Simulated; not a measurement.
# SbH₂+ (triplet): correlated methods under varied settings at angle H2–Sb1–H3 = 158.3°

Aim: run SbH₂+ (triplet) at one geometry under a spread of methods and options, and see what each costs and gives.

Computed with an electronic-structure code, Gaussian basis. Level: the settings change from run to run.

16 further runs of the same task are left out: 12 that didn't finish, 4 set aside as unsound or not needed.

## Step 1: What is computed

The geometry derives from a PBE0/def2-TZVP stationary point (not a proven minimum). One angle is set to the value named; bond lengths are kept. No spin-orbit coupling is included. Elements past krypton take def2 core potentials.

3 atoms, charge 1, spin multiplicity 3.

Atoms are counted from 1 here; the program's logs count them from 0.

Bond lengths: Sb1–H2 1.691 Å, Sb1–H3 1.691 Å. Angles: H2–Sb1–H3 158.3°.

## Step 2: HF/def2-SVP

Input file in.yaml:

```yaml
crystal:
  periodic: [false, false, false]
  atoms:
    - {symbol: Sb, position_ang: [0.000000, -0.005183, 0.000000]}
    - {symbol: H, position_ang: [0.000000, 0.313078, -1.660511]}
    - {symbol: H, position_ang: [0.000000, 0.313078, 1.660511]}
basis:
  gaussian: {orbitals: def2-SVP}
total_charge: 1
magnetization: {spin_polarized: true, initial_magnetization: 2}
hamiltonian: {xc: hf}
accuracy: high
output: {forces: true, orbitals: {seedname: orbitals}}
```

Started as:

```
$ dft run in.yaml --threads 1 --pin off --events-out ev --progress --plain --max-ram 2393MiB
```

Standard output:

```text
Functional definition: HF
  name "HF"
  cite "Fock, Z. Phys. 61, 126 (1930) doi:10.1007/BF01340294"
  parent pbe
  exchange = exact_x
  correlation = 0
809 factors; integrals over basis functions are off by at most 3.0e-9 eV
mean field evaluation 1: about -6531.5173 eV, gradient 6.0e0 eV
mean field evaluation 2: about -6531.5388 eV, gradient 6.1e0 eV
mean field evaluation 4: about -6531.9806 eV, gradient 7.4e-1 eV
mean field evaluation 8: about -6531.9929 eV, gradient 3.7e-3 eV
mean field evaluation 16: about -6531.9929 eV, gradient 2.4e-8 eV
mean field -6531.99289685 eV, -240.0463114154 hartree, gradient 2.4e-8 eV, S^2 2.015652; 0 other end points of the search recorded, 0 dependent functions left out
the calculation of the forces begins
reference -6531.99289685 eV, -240.0463114154 hartree; 13, 11 occupied and 23, 25 virtual orbitals, 809 factors
Total energy: -6531.99289685 eV, -240.0463114154 hartree
Atom 0 at     0.000000    -0.005183     0.000000 Å, force     0.000000    -1.712066    -0.000000 eV/Å
Atom 1 at     0.000000     0.313078    -1.660511 Å, force    -0.000000     0.856033     0.710246 eV/Å
Atom 2 at     0.000000     0.313078     1.660511 Å, force    -0.000000     0.856033    -0.710246 eV/Å
Dipole moment:     0.000000     0.159154     0.000000 e Å
```

Wall time 0.87 s (1 thread of Arm Neoverse V1, shared host).

From the report: ⟨S²⟩ of the determinant 2.016 (pure triplet: 2.00).

## Step 3: MP2 on ROHF/def2-SVPD

Input file in.yaml:

```yaml
crystal:
  periodic: [false, false, false]
  atoms:
    - {symbol: Sb, position_ang: [0.000000, -0.005183, 0.000000]}
    - {symbol: H, position_ang: [0.000000, 0.313078, -1.660511]}
    - {symbol: H, position_ang: [0.000000, 0.313078, 1.660511]}
basis:
  gaussian: {orbitals: def2-SVPD}
total_charge: 1
magnetization: {spin_polarized: false, initial_magnetization: 2}
correlation: {method: mp2, electrons: all}
scf: {lower_state_search: light}
output: {forces: true}
```

Same command.

Standard output:

```text
Functional definition: HF
  name "HF"
  cite "Fock, Z. Phys. 61, 126 (1930) doi:10.1007/BF01340294"
  parent pbe
  exchange = exact_x
  correlation = 0
573 factors; integrals over basis functions are off by at most 3.4e-4 eV
mean field evaluation 1: about -6531.5166 eV, gradient 6.8e0 eV
mean field evaluation 2: about -6531.5235 eV, gradient 6.8e0 eV
mean field evaluation 4: about -6531.9149 eV, gradient 5.4e-1 eV
mean field evaluation 8: about -6531.9205 eV, gradient 1.6e-1 eV
mean field -6531.92106194 eV, -240.0436715313 hartree, gradient 2.7e-6 eV, S^2 2.000000; 0 other end points of the search recorded, 0 dependent functions left out
mean field evaluation 16: about -6531.5475 eV, gradient 6.0e0 eV
reference -6531.92106194 eV, -240.0436715313 hartree; 13, 11 occupied and 35, 37 virtual orbitals, 573 factors
second order -3.02659331 eV of doubles, -0.05658920 eV of singles
the calculation of the forces begins
Total energy: -6535.00424445 eV, -240.1569763987 hartree
Atom 0 at     0.000000    -0.005183     0.000000 Å, force    -0.000000    -1.675702     0.000000 eV/Å
Atom 1 at     0.000000     0.313078    -1.660511 Å, force     0.000000     0.837851     0.517123 eV/Å
Atom 2 at     0.000000     0.313078     1.660511 Å, force    -0.000000     0.837851    -0.517123 eV/Å
Dipole moment:    -0.000000     0.146899     0.000000 e Å
```

It took 1.3 s on 1 thread of Arm Neoverse V1, shared host.

## Step 4: CCSD(T) on ROHF/def2-SVP

Changes to in.yaml since step 3:

```diff
@@ -7,7 +7,7 @@
 basis:
-  gaussian: {orbitals: def2-SVPD}
+  gaussian: {orbitals: def2-SVP}
 total_charge: 1
 magnetization: {spin_polarized: false, initial_magnetization: 2}
-correlation: {method: mp2, electrons: all}
-scf: {lower_state_search: light}
+correlation: {method: ccsd_t, electrons: outside_noble_gas}
+scf: {lower_state_search: off}
 output: {forces: true}
```

Launched as before.

Standard output:

```text
Functional definition: HF
  name "HF"
  cite "Fock, Z. Phys. 61, 126 (1930) doi:10.1007/BF01340294"
  parent pbe
  exchange = exact_x
  correlation = 0
these checks for a lower state are left out or cut short: starts, cluster_reference, orbital_swaps, neighbouring_geometries, increment
436 factors; integrals over basis functions are off by at most 4.6e-4 eV
mean field evaluation 1: about -6531.4912 eV, gradient 6.8e0 eV
mean field evaluation 2: about -6531.5091 eV, gradient 6.8e0 eV
mean field evaluation 4: about -6531.8922 eV, gradient 5.2e-1 eV
mean field evaluation 8: about -6531.8966 eV, gradient 1.5e-1 eV
mean field -6531.89704513 eV, -240.0427889296 hartree, gradient 1.7e-6 eV, S^2 2.000000; 0 other end points of the search recorded, 0 dependent functions left out
9 core orbitals not correlated: weight in the atoms' cores, before any rotation towards them, 0.999 or more for the frozen orbitals, at most 0.001 for the correlated occupied ones
reference -6531.89704513 eV, -240.0427889296 hartree; 4, 2 occupied and 23, 25 virtual orbitals, 436 factors
second order -1.88166283 eV of doubles, -0.03974432 eV of singles
cycle   1  -2.31925060 eV  change   -4.0e-1 eV  update   5.6e-2
cycle   2  -2.50043145 eV  change   -1.8e-1 eV  update   2.5e-2
cycle   3  -2.51450991 eV  change   -1.4e-2 eV  update   9.2e-3
cycle   4  -2.51671358 eV  change   -2.2e-3 eV  update   4.8e-3
cycle   5  -2.51732454 eV  change   -6.1e-4 eV  update   2.9e-3
cycle   6  -2.51724414 eV  change    8.0e-5 eV  update   1.0e-3
cycle   7  -2.51760767 eV  change   -3.6e-4 eV  update   3.4e-4
cycle   8  -2.51752704 eV  change    8.1e-5 eV  update   9.8e-5
cycle   9  -2.51749388 eV  change    3.3e-5 eV  update   2.8e-5
cycle  10  -2.51750805 eV  change   -1.4e-5 eV  update   7.6e-6
cycle  11  -2.51750899 eV  change   -9.3e-7 eV  update   2.4e-6
cycle  12  -2.51750788 eV  change    1.1e-6 eV  update   8.0e-7
perturbative correction -0.05651669 eV, -0.0020769501 hartree
the calculation of the forces begins
mean field evaluation 16: about -6531.8688 eV, gradient 2.1e-1 eV
Total energy: -6534.47106970 eV, -240.1373825878 hartree
Atom 0 at     0.000000    -0.005183     0.000000 Å, force     0.000000    -1.653180    -0.000000 eV/Å
Atom 1 at     0.000000     0.313078    -1.660511 Å, force    -0.000000     0.826590     0.218430 eV/Å
Atom 2 at     0.000000     0.313078     1.660511 Å, force     0.000000     0.826590    -0.218430 eV/Å
Dipole moment:    -0.000000     0.149413     0.000000 e Å
Checks for a lower state left out: starts, cluster_reference, orbital_swaps, neighbouring_geometries, increment
```

Run time: 1.2 s. Hardware: 1 thread of Arm Neoverse V1, shared host.

From the report: correlation -2.5740 eV; T1 0.027; largest double amplitude 0.10.

## Step 5: NEVPT4(SD)(6,4)/def2-mTZVP

Input file in.yaml:

```yaml
crystal:
  periodic: [false, false, false]
  atoms:
    - {symbol: Sb, position_ang: [0.000000, -0.005183, 0.000000]}
    - {symbol: H, position_ang: [0.000000, 0.313078, -1.660511]}
    - {symbol: H, position_ang: [0.000000, 0.313078, 1.660511]}
basis:
  gaussian: {orbitals: def2-mTZVP}
total_charge: 1
magnetization: {spin_polarized: false, initial_magnetization: 2}
correlation: {method: fic_nevpt4_sd, electrons: outside_noble_gas, active_space: {window: {electrons: 6, orbitals: 4}}}
```

Launched as before.

Standard output:

```text
Functional definition: HF
  name "HF"
  cite "Fock, Z. Phys. 61, 126 (1930) doi:10.1007/BF01340294"
  parent pbe
  exchange = exact_x
  correlation = 0
486 factors; integrals over basis functions are off by at most 3.1e-4 eV
mean field evaluation 1: about -6531.3794 eV, gradient 7.5e0 eV
mean field evaluation 2: about -6531.3814 eV, gradient 7.5e0 eV
mean field evaluation 4: about -6531.8248 eV, gradient 8.2e-1 eV
mean field evaluation 8: about -6531.8340 eV, gradient 1.2e-3 eV
mean field -6531.83395111 eV, -240.0404702673 hartree, gradient 3.0e-6 eV, S^2 2.000000; 0 other end points of the search recorded, 0 dependent functions left out
reference -6531.83395111 eV, -240.0404702673 hartree; 13, 11 occupied and 29, 31 virtual orbitals, 486 factors
state -6531.83395111 eV, -240.0404702673 hartree
state -6531.83395111 eV, -240.0404702673 hartree; corrected -6534.07871631 eV, -240.1229638669 hartree
Total energy: -6534.07871631 eV, -240.1229638669 hartree
```

It took 0.87 s on 1 thread of Arm Neoverse V1, shared host.

From the report: 4 determinants; active occupations 2.00, 2.00, 1.00, 1.00.

## Step 6: MRCISD+Q(2,7)/def2-SVP

Input file in.yaml:

```yaml
crystal:
  periodic: [false, false, false]
  atoms:
    - {symbol: Sb, position_ang: [0.000000, -0.005183, 0.000000]}
    - {symbol: H, position_ang: [0.000000, 0.313078, -1.660511]}
    - {symbol: H, position_ang: [0.000000, 0.313078, 1.660511]}
basis:
  gaussian: {orbitals: def2-SVP}
total_charge: 1
magnetization: {spin_polarized: false, initial_magnetization: 2}
correlation: {method: fic_mrcisd_q, electrons: outside_noble_gas, active_space: {window: {electrons: 2, orbitals: 7}}}
scf: {lower_state_search: off}
```

Same command.

Standard output:

```text
Functional definition: HF
  name "HF"
  cite "Fock, Z. Phys. 61, 126 (1930) doi:10.1007/BF01340294"
  parent pbe
  exchange = exact_x
  correlation = 0
these checks for a lower state are left out or cut short: stability, starts, cluster_reference, orbital_swaps, neighbouring_geometries, increment
436 factors; integrals over basis functions are off by at most 4.6e-4 eV
mean field evaluation 1: about -6531.4912 eV, gradient 6.8e0 eV
mean field evaluation 2: about -6531.5091 eV, gradient 6.8e0 eV
mean field evaluation 4: about -6531.8922 eV, gradient 5.2e-1 eV
mean field evaluation 8: about -6531.8966 eV, gradient 1.5e-1 eV
mean field -6531.89704513 eV, -240.0427889296 hartree, gradient 1.7e-6 eV, S^2 2.000000; 0 other end points of the search recorded, 0 dependent functions left out
reference -6531.89704513 eV, -240.0427889296 hartree; 13, 11 occupied and 23, 25 virtual orbitals, 436 factors
state -6532.01085067 eV, -240.0469712062 hartree
contracted CI cycle   1: correlation 0.00000000 eV, 0.0000000000 hartree, residual 1.04e1 eV
contracted CI cycle   2: correlation -2.20427731 eV, -0.0810056969 hartree, residual 2.13e0 eV
contracted CI cycle   3: correlation -2.32250343 eV, -0.0853504267 hartree, residual 6.95e-1 eV
contracted CI cycle   4: correlation -2.33383479 eV, -0.0857668467 hartree, residual 2.32e-1 eV
contracted CI cycle   5: correlation -2.33509720 eV, -0.0858132393 hartree, residual 8.62e-2 eV
contracted CI cycle   6: correlation -2.33529366 eV, -0.0858204592 hartree, residual 3.53e-2 eV
contracted CI cycle   7: correlation -2.33531989 eV, -0.0858214229 hartree, residual 9.31e-3 eV
contracted CI cycle   8: correlation -2.33532163 eV, -0.0858214871 hartree, residual 2.24e-3 eV
contracted CI cycle   9: correlation -2.33532173 eV, -0.0858214907 hartree, residual 5.90e-4 eV
state -6532.01085067 eV, -240.0469712062 hartree; corrected -6534.50685835 eV, -240.1386977967 hartree
WARN: 1 active orbitals are nearly empty or full. The corrections depend on them more than the energy does, and are more stable in an active space without them
Total energy: -6534.50685835 eV, -240.1386977967 hartree
Checks for a lower state left out: stability, starts, cluster_reference, orbital_swaps, neighbouring_geometries, increment
```

Run time: 3 s. Hardware: 1 thread of Arm Neoverse V1, shared host.

From the report: 14 determinants; active occupations 1.00, 1.00, 0.00, 0.00, 0.00, 0.00, 0.00. The report marks this result as in doubt.

(Continued in part 2 of 2.)
